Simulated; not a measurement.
# C2H6B2F4: single points with varied inputs

How do the results and run time of C2H6B2F4 respond when the settings are drawn wide?

Method: the settings change from run to run; program: unnamed code, Gaussian basis.

**1. The relaxed structure**

The geometry comes from an earlier relaxation with PBE0-D4 in a triple-zeta def2 set; it is a stationary point, not always the lowest conformer.

SMILES `C[B@-]1(F)[F+][B@-](C)(F)[F+]1`, 14 atoms, charge 0, spin multiplicity 1.

Atoms are counted from 1 here; the program's logs count them from 0.

Bond lengths: C1–B2 1.556 Å, C1–H9 1.091 Å, C1–H10 1.093 Å, C1–H11 1.093 Å, B2–F3 1.329 Å, B2–F4 1.556 Å, B2–F8 1.558 Å, F4–B5 1.558 Å, B5–C6 1.556 Å, B5–F7 1.329 Å, B5–F8 1.556 Å, C6–H12 1.093 Å, C6–H13 1.091 Å, C6–H14 1.093 Å. Angles: B2–C1–H9 112.4°, B2–C1–H10 110.2°, B2–C1–H11 110.2°, H9–C1–H10 108.3°, H9–C1–H11 108.3°, H10–C1–H11 107.3°, C1–B2–F3 122.5°, C1–B2–F4 113.1°, C1–B2–F8 113.0°, F3–B2–F4 107.9°, F3–B2–F8 107.8°, F4–B2–F8 86.6°, B2–F4–B5 93.4°, F4–B5–C6 113.1°, F4–B5–F7 107.8°, F4–B5–F8 86.6°, C6–B5–F7 122.5°, C6–B5–F8 113.1° and more.

**2. RPA/6-31++G****

This run has charge -1, multiplicity 2, a grid of angular degree 47, correlated electrons set to outside_noble_gas.

Input file in.yaml:

```yaml
crystal:
  periodic: [false, false, false]
  atoms:
    - {symbol: C, position_ang: [0.122312, -2.353502, 0.227135]}
    - {symbol: B, position_ang: [0.671529, -0.899382, 0.159879]}
    - {symbol: F, position_ang: [1.964059, -0.616308, 0.288736]}
    - {symbol: F, position_ang: [0.126080, -0.095737, -1.055823]}
    - {symbol: B, position_ang: [-0.671259, 0.899276, -0.160253]}
    - {symbol: C, position_ang: [-0.122490, 2.353587, -0.227072]}
    - {symbol: F, position_ang: [-1.963690, 0.615839, -0.289288]}
    - {symbol: F, position_ang: [-0.125609, 0.095802, 1.055413]}
    - {symbol: H, position_ang: [-0.960717, -2.394626, 0.101431]}
    - {symbol: H, position_ang: [0.581860, -2.966949, -0.552087]}
    - {symbol: H, position_ang: [0.373865, -2.808039, 1.188785]}
    - {symbol: H, position_ang: [-0.578943, 2.965352, 0.555328]}
    - {symbol: H, position_ang: [0.961013, 2.394599, -0.105464]}
    - {symbol: H, position_ang: [-0.378009, 2.810106, -1.186712]}
basis:
  gaussian: {orbitals: "6-31++G**", final_grid: {core_spheres: 20, valence_spheres: 16, degree: 47}}
total_charge: -1
magnetization: {spin_polarized: true, initial_magnetization: 1}
hamiltonian: {xc: {name: HF}}
correlation: {method: rpa, electrons: outside_noble_gas}
```

Launch:

```
$ dft run in.yaml --threads 4 --pin off --events-out ev --progress --plain --max-ram 11315MiB
```

Log:

```text
Functional definition: HF
  name "HF"
  cite "Fock, Z. Phys. 61, 126 (1930) doi:10.1007/BF01340294"
  parent pbe
  exchange = exact_x
  correlation = 0
1605 factors; integrals over basis functions are off by at most 1.4e-3 eV
mean field evaluation 1: about -14323.8831 eV, gradient 3.1e1 eV
mean field evaluation 2: about -14323.9657 eV, gradient 3.1e1 eV
mean field evaluation 4: about -14329.1417 eV, gradient 3.1e0 eV
mean field evaluation 8: about -14329.2243 eV, gradient 2.3e-3 eV
mean field evaluation 16: about -14329.2243 eV, gradient 4.6e-5 eV
mean field evaluation 32: about -14329.2237 eV, gradient 1.7e-2 eV
mean field evaluation 64: about -14329.0130 eV, gradient 7.4e-1 eV
mean field evaluation 96: about -14328.7390 eV, gradient 7.1e-1 eV
mean field evaluation 128: about -14329.1806 eV, gradient 6.4e-1 eV
mean field evaluation 160: about -14329.2240 eV, gradient 1.0e-1 eV
mean field evaluation 192: about -14329.2243 eV, gradient 2.5e-6 eV
mean field -14329.22431144 eV, -526.5892807483 hartree, gradient 2.0e-6 eV, S^2 0.750165; 13 other end points of the search recorded, 0 dependent functions left out
8 core orbitals not correlated: weight in the atoms' cores, before any rotation towards them, 1.000 or more for the frozen orbitals, at most 0.000 for the correlated occupied ones
reference -14329.22431144 eV, -526.5892807483 hartree; 25, 24 occupied and 155, 156 virtual orbitals, 1605 factors
Total energy: -14364.97915527 eV, -527.9032470237 hartree
```

Run time: 29 s. Hardware: 4 threads of Arm Neoverse V2, shared host; peak memory 0.74 GiB.

⟨S²⟩ 0.750.

**3. r2SCAN0/def2-SVP**

Set apart from the defaults: D4 dispersion.

in.yaml, as its differences from that of step 2:

```diff
@@ -18,6 +18,4 @@
 basis:
-  gaussian: {orbitals: "6-31++G**", final_grid: {core_spheres: 20, valence_spheres: 16, degree: 47}}
-total_charge: -1
-magnetization: {spin_polarized: true, initial_magnetization: 1}
-hamiltonian: {xc: {name: HF}}
-correlation: {method: rpa, electrons: outside_noble_gas}
+  gaussian: {orbitals: def2-SVP}
+hamiltonian: {xc: {name: r2SCAN0}, dispersion: d4}
+output: {forces: true}
```

The command is unchanged.

Log, cut to the lines that bear on the results:

```text
Functional definition: r2SCAN0
  name "r2SCAN0"
  cite "Bursch, Neugebauer, Ehlert & Grimme, J. Chem. Phys. 156, 134105 (2022) doi:10.1063/5.0086040"
  cite "Furness, Kaplan, Ning, Perdew & Sun, J. Phys. Chem. Lett. 11, 8208 (2020) doi:10.1021/acs.jpclett.0c02405"
  cite "Furness, Kaplan, Ning, Perdew & Sun, J. Phys. Chem. Lett. 11, 9248 (2020) doi:10.1021/acs.jpclett.0c03077"
  parent r2scan
[...]
1398 factors; integrals over basis functions are off by at most 1.3e-3 eV
[...]
mean field -14379.63201212 eV, -528.4417295806 hartree, gradient 6.2e-5 eV, S^2 0.000000; 0 other end points of the search recorded, 0 dependent functions left out
[...]
reference -14379.63202049 eV, -528.4417298885 hartree; 32, 32 occupied and 110, 110 virtual orbitals, 1398 factors
Total energy: -14379.71342713 eV, -528.4447215272 hartree
[...]
Atom 4 at    -0.671259     0.899276    -0.160253 Å, force    -0.275165     0.201235    -0.052470 eV/Å
Atom 5 at    -0.122490     2.353587    -0.227072 Å, force    -0.010493    -0.167520     0.015239 eV/Å
Atom 6 at    -1.963690     0.615839    -0.289288 Å, force     0.223695    -0.015429     0.028756 eV/Å
Atom 7 at    -0.125609     0.095802     1.055413 Å, force     0.006365    -0.005251    -0.047006 eV/Å
Atom 8 at    -0.960717    -2.394626     0.101431 Å, force    -0.124475     0.009398    -0.015618 eV/Å
Atom 9 at     0.581860    -2.966949    -0.552087 Å, force     0.062181    -0.044363    -0.090357 eV/Å
Atom 10 at     0.373865    -2.808039     1.188785 Å, force     0.038502    -0.026251     0.108912 eV/Å
Atom 11 at    -0.578943     2.965352     0.555328 Å, force    -0.062004     0.043956     0.089943 eV/Å
Atom 12 at     0.961013     2.394599    -0.105464 Å, force     0.124478    -0.009285     0.015185 eV/Å
Atom 13 at    -0.378009     2.810106    -1.186712 Å, force    -0.038497     0.026320    -0.109107 eV/Å
Dipole moment:    -0.000057     0.000058     0.000188 e Å
```

Wall time 3.7 s (4 threads of Arm Neoverse V2, shared host); peak memory 0.39 GiB.

Largest force 0.345 eV/Å, dipole 0.00 D.

**4. B3LYP/pcseg-2**

Options: atoms shaken by 0.03 Å, D3(BJ) dispersion, relativity set to scalar.

Input file in.yaml:

```yaml
crystal:
  periodic: [false, false, false]
  atoms:
    - {symbol: C, position_ang: [0.129494, -2.363029, 0.262468]}
    - {symbol: B, position_ang: [0.662139, -0.886219, 0.156945]}
    - {symbol: F, position_ang: [2.005464, -0.641190, 0.280597]}
    - {symbol: F, position_ang: [0.122591, -0.143141, -1.059747]}
    - {symbol: B, position_ang: [-0.659848, 0.918774, -0.147319]}
    - {symbol: C, position_ang: [-0.157860, 2.368850, -0.279438]}
    - {symbol: F, position_ang: [-1.946284, 0.590542, -0.302435]}
    - {symbol: F, position_ang: [-0.128199, 0.094138, 1.038719]}
    - {symbol: H, position_ang: [-0.976859, -2.401803, 0.150794]}
    - {symbol: H, position_ang: [0.569836, -2.946639, -0.491190]}
    - {symbol: H, position_ang: [0.410742, -2.794137, 1.183214]}
    - {symbol: H, position_ang: [-0.603961, 2.960696, 0.587020]}
    - {symbol: H, position_ang: [0.930593, 2.407142, -0.071552]}
    - {symbol: H, position_ang: [-0.343901, 2.804216, -1.180693]}
basis:
  gaussian: {orbitals: pcseg-2}
hamiltonian: {xc: {name: B3LYP}, dispersion: d3bj, pseudopotentials: {relativity: scalar}}
```

The command is unchanged.

Log, cut to the lines that bear on the results:

```text
Functional definition: B3LYP
  name "B3LYP"
  cite "Stephens, Devlin, Chabalowski & Frisch, J. Phys. Chem. 98, 11623 (1994) doi:10.1021/j100096a001"
  cite "Becke, Phys. Rev. A 38, 3098 (1988) doi:10.1103/PhysRevA.38.3098"
  cite "Lee, Yang & Parr, Phys. Rev. B 37, 785 (1988) doi:10.1103/PhysRevB.37.785"
  cite "Vosko, Wilk & Nusair, Can. J. Phys. 58, 1200 (1980) doi:10.1139/p80-159"
[...]
1608 factors; their error is unknown
[...]
mean field -14415.23072025 eV, -529.7499579750 hartree, gradient 6.0e-5 eV, S^2 0.000000; 0 other end points of the search recorded, 0 dependent functions left out
reference -14415.23103586 eV, -529.7499695734 hartree; 32, 32 occupied and 292, 292 virtual orbitals, 1608 factors
Total energy: -14415.66326725 eV, -529.7658537841 hartree
Relativity: scalar
```

Wall time 4.9 s (4 threads of Arm Neoverse V2, shared host); peak memory 0.78 GiB.

**5. B3LYP/pcseg-2**

This run has atoms shaken by 0.08 Å, D3(BJ) dispersion, the search for lower states set to full.

Input file in.yaml:

```yaml
crystal:
  periodic: [false, false, false]
  atoms:
    - {symbol: C, position_ang: [0.124786, -2.278904, 0.222639]}
    - {symbol: B, position_ang: [0.743114, -0.901837, 0.220033]}
    - {symbol: F, position_ang: [1.950407, -0.688184, 0.336998]}
    - {symbol: F, position_ang: [0.015513, -0.163628, -1.150313]}
    - {symbol: B, position_ang: [-0.762813, 0.948835, -0.102698]}
    - {symbol: C, position_ang: [-0.087267, 2.347369, -0.221175]}
    - {symbol: F, position_ang: [-1.929778, 0.554365, -0.368103]}
    - {symbol: F, position_ang: [-0.129511, 0.025190, 1.033279]}
    - {symbol: H, position_ang: [-0.920590, -2.379586, 0.082625]}
    - {symbol: H, position_ang: [0.539077, -3.018413, -0.456669]}
    - {symbol: H, position_ang: [0.387026, -2.836496, 1.148558]}
    - {symbol: H, position_ang: [-0.487252, 2.888590, 0.536194]}
    - {symbol: H, position_ang: [0.862131, 2.275141, 0.156944]}
    - {symbol: H, position_ang: [-0.169758, 2.846663, -1.112044]}
basis:
  gaussian: {orbitals: pcseg-2}
hamiltonian: {xc: {name: B3LYP}, dispersion: d3bj}
scf: {lower_state_search: full}
output: {forces: true}
```

The command is unchanged.

Log, cut to the lines that bear on the results:

```text
Functional definition: B3LYP
  name "B3LYP"
  cite "Stephens, Devlin, Chabalowski & Frisch, J. Phys. Chem. 98, 11623 (1994) doi:10.1021/j100096a001"
  cite "Becke, Phys. Rev. A 38, 3098 (1988) doi:10.1103/PhysRevA.38.3098"
  cite "Lee, Yang & Parr, Phys. Rev. B 37, 785 (1988) doi:10.1103/PhysRevB.37.785"
  cite "Vosko, Wilk & Nusair, Can. J. Phys. 58, 1200 (1980) doi:10.1139/p80-159"
[...]
1608 factors; their error is unknown
[...]
mean field -14403.86903132 eV, -529.3324236080 hartree, gradient 1.9e-5 eV, S^2 0.000000; 0 other end points of the search recorded, 0 dependent functions left out
[...]
reference -14403.86934222 eV, -529.3324350332 hartree; 32, 32 occupied and 292, 292 virtual orbitals, 1608 factors
Total energy: -14404.30574833 eV, -529.3484726619 hartree
Atom 0 at     0.124786    -2.278904     0.222639 Å, force     0.760879    -2.940162     0.964603 eV/Å
[...]
Atom 4 at    -0.762813     0.948835    -0.102698 Å, force     3.268722    -0.929129    -1.768968 eV/Å
Atom 5 at    -0.087267     2.347369    -0.221175 Å, force    -1.132810    -2.868631     0.811090 eV/Å
Atom 6 at    -1.929778     0.554365    -0.368103 Å, force    -3.396161     0.032508     0.389256 eV/Å
Atom 7 at    -0.129511     0.025190     1.033279 Å, force    -0.226320     1.288347     0.659633 eV/Å
Atom 8 at    -0.920590    -2.379586     0.082625 Å, force    -1.064554     0.374267     0.035336 eV/Å
Atom 9 at     0.539077    -3.018413    -0.456669 Å, force     0.384529     0.392044    -0.740888 eV/Å
Atom 10 at     0.387026    -2.836496     1.148558 Å, force    -0.347777     0.609604     0.088371 eV/Å
Atom 11 at    -0.487252     2.888590     0.536194 Å, force    -1.851573     2.273387     2.153971 eV/Å
Atom 12 at     0.862131     2.275141     0.156944 Å, force     2.856106    -0.319192     0.105818 eV/Å
Atom 13 at    -0.169758     2.846663    -1.112044 Å, force    -0.140521     0.969715    -2.165416 eV/Å
Dipole moment:     0.001698     0.201370     0.248563 e Å
```

Wall time 7.5 s (4 threads of Arm Neoverse V2, shared host); peak memory 1.1 GiB.

Largest force 5.704 eV/Å, dipole 1.54 D.

(Part 1 of 2 ends here.)
